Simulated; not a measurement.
# Si₃NH₇: a spread of methods and bases, part 2 of 2

Gaussian basis; the settings change from run to run. Earlier steps stand in the parts before.

## (7) r2SCAN0/aug-pcseg-2

Options: multiplicity 3, restricted open-shell orbitals.

File in.yaml:

```yaml
crystal:
  periodic: [false, false, false]
  atoms:
    - {symbol: Si, position_ang: [-0.615592, 2.091452, 0.008784]}
    - {symbol: N, position_ang: [-0.054011, 0.455326, 0.101155]}
    - {symbol: Si, position_ang: [1.073201, -0.040836, 1.341718]}
    - {symbol: Si, position_ang: [-0.636630, -0.705717, -1.078237]}
    - {symbol: H, position_ang: [-1.510640, 1.841003, -1.222523]}
    - {symbol: H, position_ang: [1.373940, 1.146918, 2.179003]}
    - {symbol: H, position_ang: [2.321851, -0.560345, 0.725759]}
    - {symbol: H, position_ang: [0.479679, -1.117182, 2.176914]}
    - {symbol: H, position_ang: [-2.109783, -0.848683, -0.987453]}
    - {symbol: H, position_ang: [-0.249913, -0.296471, -2.450056]}
    - {symbol: H, position_ang: [-0.006702, -2.022466, -0.774465]}
basis:
  gaussian: {orbitals: aug-pcseg-2}
magnetization: {spin_polarized: false, initial_magnetization: 2}
hamiltonian: {xc: {name: r2SCAN0}}
output: {forces: true}
```

Run with:

```bash
> dft run in.yaml --threads 2 --pin off --events-out ev --progress --plain --max-ram 32768MiB --backend cuda --devices 0, --max-vram 18GiB
```

The log of the run, cut to the lines that bear on the results:

```text
Functional definition: r2SCAN0
  name "r2SCAN0"
  cite "Bursch, Neugebauer, Ehlert & Grimme, J. Chem. Phys. 156, 134105 (2022) doi:10.1063/5.0086040"
  cite "Furness, Kaplan, Ning, Perdew & Sun, J. Phys. Chem. Lett. 11, 8208 (2020) doi:10.1021/acs.jpclett.0c02405"
  cite "Furness, Kaplan, Ning, Perdew & Sun, J. Phys. Chem. Lett. 11, 9248 (2020) doi:10.1021/acs.jpclett.0c03077"
  parent r2scan
[...]
1643 factors; their error is unknown
[...]
mean field -25233.42687754 eV, -927.3113339185 hartree, gradient 1.1e-5 eV, S^2 2.000000; 1 other end points of the search recorded, 0 dependent functions left out
[...]
reference -25233.42690809 eV, -927.3113350414 hartree; 29, 27 occupied and 328, 330 virtual orbitals, 1643 factors
Total energy: -25233.42690809 eV, -927.3113350414 hartree
Atom 0 at    -0.615592     2.091452     0.008784 Å, force    -0.796873    -1.107334    -1.431575 eV/Å
Atom 1 at    -0.054011     0.455326     0.101155 Å, force     0.745093    -0.500032     0.757724 eV/Å
Atom 2 at     1.073201    -0.040836     1.341718 Å, force    -0.267880    -0.153503    -0.399489 eV/Å
Atom 3 at    -0.636630    -0.705717    -1.078237 Å, force     0.172090     0.288814     0.327567 eV/Å
Atom 4 at    -1.510640     1.841003    -1.222523 Å, force     0.145390     1.129005     0.612596 eV/Å
Atom 5 at     1.373940     1.146918     2.179003 Å, force    -0.016433    -0.052057    -0.041017 eV/Å
Atom 6 at     2.321851    -0.560345     0.725759 Å, force    -0.061935     0.066318     0.127715 eV/Å
Atom 7 at     0.479679    -1.117182     2.176914 Å, force     0.104045     0.116954    -0.003634 eV/Å
Atom 8 at    -2.109783    -0.848683    -0.987453 Å, force     0.092604     0.027438    -0.063603 eV/Å
Atom 9 at    -0.249913    -0.296471    -2.450056 Å, force    -0.084332    -0.025075     0.075423 eV/Å
Atom 10 at    -0.006702    -2.022466    -0.774465 Å, force    -0.031769     0.209473     0.038294 eV/Å
Dipole moment:     0.048952    -0.002928     0.061344 e Å
```

Run time: 11 s. Hardware: 1 × H100 (card shared with other runs) with 2 threads of AMD EPYC 7R13, shared host; peak host memory 0.97 GiB.

Largest force 1.978 eV/Å, dipole 0.38 D.

## (8) B97M-V/def2-TZVPP

in.yaml, as its differences from that of step 7:

```diff
@@ -15,5 +15,4 @@
 basis:
-  gaussian: {orbitals: aug-pcseg-2}
-magnetization: {spin_polarized: false, initial_magnetization: 2}
-hamiltonian: {xc: {name: r2SCAN0}}
+  gaussian: {orbitals: def2-TZVPP}
+hamiltonian: {xc: {name: B97M-V}}
 output: {forces: true}
```

Run with:

```bash
> dft run in.yaml --threads 2 --pin off --events-out ev --progress --plain --max-ram 32768MiB --backend cpu
```

The log of the run, cut to the lines that bear on the results:

```text
Functional definition: B97M-V
  name "B97M-V"
  cite "Mardirossian & Head-Gordon, J. Chem. Phys. 142, 074111 (2015) doi:10.1063/1.4907719"
  cite "Becke, J. Chem. Phys. 107, 8554 (1997) doi:10.1063/1.475007"
  cite "Vydrov & Van Voorhis, J. Chem. Phys. 133, 244103 (2010) doi:10.1063/1.3521275"
  # Of w^i u^j: cxij and so on, Table III.
[...]
  gx(w, u) = cx00 + cx01*u + cx02*u^2 + (cx10 + cx11*u)*w
  gss(w, u) = css00 + css02*u^2 + css10*w + (css32*w^3 + css42*w^4)*u^2
  gos(w, u) = cos00 + cos01*u + cos03*u^3 + cos10*w + cos32*w^3*u^2
[...]
      + integral(e_c_pw_mod_opposite_spin*gos(b97_w_opposite, b97_u_opposite)) + vv10(b, c)
1432 factors; their error is unknown
[...]
mean field -25232.31391743 eV, -927.2704333889 hartree, gradient 3.3e-5 eV, S^2 0.000000; 0 other end points of the search recorded, 0 dependent functions left out
[...]
Atom 1 at    -0.054011     0.455326     0.101155 Å, force     0.027307    -0.073171     0.006807 eV/Å
Atom 2 at     1.073201    -0.040836     1.341718 Å, force    -0.041852     0.010065    -0.049050 eV/Å
Atom 3 at    -0.636630    -0.705717    -1.078237 Å, force     0.006230     0.015402     0.013856 eV/Å
Atom 4 at    -1.510640     1.841003    -1.222523 Å, force    -0.040515    -0.007739    -0.054339 eV/Å
Atom 5 at     1.373940     1.146918     2.179003 Å, force    -0.009451    -0.087785    -0.045927 eV/Å
Atom 6 at     2.321851    -0.560345     0.725759 Å, force    -0.064883     0.024325     0.045196 eV/Å
Atom 7 at     0.479679    -1.117182     2.176914 Å, force     0.043539     0.057725    -0.040278 eV/Å
Atom 8 at    -2.109783    -0.848683    -0.987453 Å, force     0.098392    -0.003549    -0.013014 eV/Å
Atom 9 at    -0.249913    -0.296471    -2.450056 Å, force    -0.027953    -0.040524     0.085966 eV/Å
Atom 10 at    -0.006702    -2.022466    -0.774465 Å, force    -0.026946     0.055611    -0.013879 eV/Å
Dipole moment:     0.038541    -0.090844     0.014681 e Å
```

It took 15 s on 2 threads of AMD EPYC 7R13, shared host.

Largest force 0.100 eV/Å, dipole 0.48 D.

## (9) B2GP-PLYP/def2-SVP

Options: atoms shaken by 0.03 Å.

File in.yaml:

```yaml
crystal:
  periodic: [false, false, false]
  atoms:
    - {symbol: Si, position_ang: [-0.607044, 2.104203, -0.018307]}
    - {symbol: N, position_ang: [-0.081266, 0.492489, 0.061346]}
    - {symbol: Si, position_ang: [1.052005, -0.027701, 1.344656]}
    - {symbol: Si, position_ang: [-0.669287, -0.693866, -1.088158]}
    - {symbol: H, position_ang: [-1.464773, 1.804269, -1.247848]}
    - {symbol: H, position_ang: [1.424666, 1.167799, 2.223760]}
    - {symbol: H, position_ang: [2.349499, -0.543245, 0.730521]}
    - {symbol: H, position_ang: [0.461660, -1.113021, 2.164640]}
    - {symbol: H, position_ang: [-2.065178, -0.817843, -0.996280]}
    - {symbol: H, position_ang: [-0.258741, -0.318463, -2.437150]}
    - {symbol: H, position_ang: [0.000215, -1.935427, -0.757623]}
basis:
  gaussian: {orbitals: def2-SVP}
hamiltonian: {xc: {name: B2GP-PLYP}}
```

Launched as before.

The log of the run, cut to the lines that bear on the results:

```text
Functional definition: B2GP-PLYP
  name "B2GP-PLYP"
  cite "Karton, Tarnopolsky, Lamère, Schatz & Martin, J. Phys. Chem. A 112, 12868 (2008) doi:10.1021/jp801805p"
  cite "Becke, Phys. Rev. A 38, 3098 (1988) doi:10.1103/PhysRevA.38.3098"
  cite "Lee, Yang & Parr, Phys. Rev. B 37, 785 (1988) doi:10.1103/PhysRevB.37.785"
[...]
999 factors; integrals over basis functions are off by at most 1.1e-3 eV
[...]
mean field -25206.86949508 eV, -926.3353681145 hartree, gradient 3.0e-6 eV, S^2 0.000000; 0 other end points of the search recorded, 0 dependent functions left out
16 core orbitals not correlated: weight in the atoms' cores, before any rotation towards them, 1.000 or more for the frozen orbitals, at most 0.000 for the correlated occupied ones
reference -25206.86963574 eV, -926.3353732837 hartree; 12, 12 occupied and 75, 75 virtual orbitals, 999 factors
second order -14.52864394 eV of doubles, -0.00000000 eV of singles
Total energy: -25212.09994756 eV, -926.5275836977 hartree
```

Wall time 3.4 s (2 threads of AMD EPYC 7R13, shared host).

## (10) PBE-QIDH/def2-TZVPD

This run has charge +1, multiplicity 2, atoms shaken by 0.03 Å, high accuracy, the search for lower states set to full.

File in.yaml:

```yaml
crystal:
  periodic: [false, false, false]
  atoms:
    - {symbol: Si, position_ang: [-0.652358, 2.117981, 0.032279]}
    - {symbol: N, position_ang: [-0.080643, 0.441932, 0.114675]}
    - {symbol: Si, position_ang: [1.031004, -0.011946, 1.343072]}
    - {symbol: Si, position_ang: [-0.615289, -0.696827, -1.154502]}
    - {symbol: H, position_ang: [-1.444294, 1.859404, -1.176486]}
    - {symbol: H, position_ang: [1.344399, 1.156017, 2.163625]}
    - {symbol: H, position_ang: [2.262443, -0.625617, 0.747140]}
    - {symbol: H, position_ang: [0.486655, -1.136185, 2.184159]}
    - {symbol: H, position_ang: [-2.078574, -0.821625, -0.993651]}
    - {symbol: H, position_ang: [-0.215766, -0.241293, -2.463169]}
    - {symbol: H, position_ang: [-0.000307, -2.059915, -0.819405]}
basis:
  gaussian: {orbitals: def2-TZVPD}
total_charge: 1
magnetization: {spin_polarized: true, initial_magnetization: 1}
hamiltonian: {xc: {name: PBE-QIDH}}
accuracy: high
scf: {lower_state_search: full}
```

The command is unchanged.

The log of the run, cut to the lines that bear on the results:

```text
Functional definition: PBE-QIDH
  name "PBE-QIDH"
  cite "Brémond, Sancho-García, Pérez-Jiménez & Adamo, J. Chem. Phys. 141, 031101 (2014) doi:10.1063/1.4890314"
  cite "Perdew, Burke & Ernzerhof, Phys. Rev. Lett. 77, 3865 (1996) doi:10.1103/PhysRevLett.77.3865"
[...]
3958 factors; integrals over basis functions are off by at most 3.8e-9 eV
[...]
mean field -25204.88097537 eV, -926.2622913630 hartree, gradient 8.2e-8 eV, S^2 0.764381; 3 other end points of the search recorded, 0 dependent functions left out
16 core orbitals not correlated: weight in the atoms' cores, before any rotation towards them, 1.000 or more for the frozen orbitals, at most 0.000 for the correlated occupied ones
reference -25204.88097701 eV, -926.2622914232 hartree; 12, 11 occupied and 201, 202 virtual orbitals, 3958 factors
second order -16.37904865 eV of doubles, -0.00000000 eV of singles
Total energy: -25210.34065990 eV, -926.4629310685 hartree
```

Run time: 2.2 min. Hardware: 2 threads of AMD EPYC 7R13, shared host; peak memory 1.9 GiB.

⟨S²⟩ 0.764.

## (11) All runs side by side

| level | charge | multiplicity | geometry | functions | energy (eV) | time |
| --- | --- | --- | --- | --- | --- | --- |
| LC-wPBE/x2c-TZVPPall | 0 | 1 | shaken | 255 | -25276.426 | 8 s |
| B3LYP5/def2-mTZVP | 0 | 1 | relaxed | 106 | -25233.725 | 3.3 s |
| PBE-QIDH/cc-pVDZ | 0 | 3 | relaxed | 103 | -25214.579 | 15 s |
| BHLYP/aug-cc-pVTZ | 1 | 2 | relaxed | 357 | -25229.248 | 8.5 s |
| r2SCAN50/cc-pVDZ | 0 | 3 | relaxed | 103 | -25230.948 | 39 s |
| r2SCAN0/aug-pcseg-2 | 0 | 3 | relaxed | 357 | -25233.427 | 11 s |
| B97M-V/def2-TZVPP | 0 | 1 | relaxed | 255 | -25232.314 | 15 s |
| B2GP-PLYP/def2-SVP | 0 | 1 | shaken | 103 | -25212.100 | 3.4 s |
| PBE-QIDH/def2-TZVPD | 1 | 2 | shaken | 229 | -25210.341 | 2.2 min |

## (12) Results

This closing draws on all 2 parts.

```
                                         quantity                         value
                                             runs                             9
                                         quickest      B3LYP5/def2-mTZVP, 3.3 s
                                          slowest  PBE-QIDH/def2-TZVPD, 2.2 min
spread of total energies, same state and geometry                        1.4 eV
                  dipole, same state and geometry                0.48 to 0.69 D
```

What this shows: Run time spans a factor of 40, from B3LYP5/def2-mTZVP to PBE-QIDH/def2-TZVPD. The jobs differ in tasks and options as well as level. The totals spread over 1 eV; they can't be compared across methods or bases. At the PBE0-D4/def2-TZVP geometry and in the same state, runs without warnings or point charges leave forces up to 0.50 eV/Å (B3LYP5/def2-mTZVP), against 16.9 eV/Å where the atoms were moved.
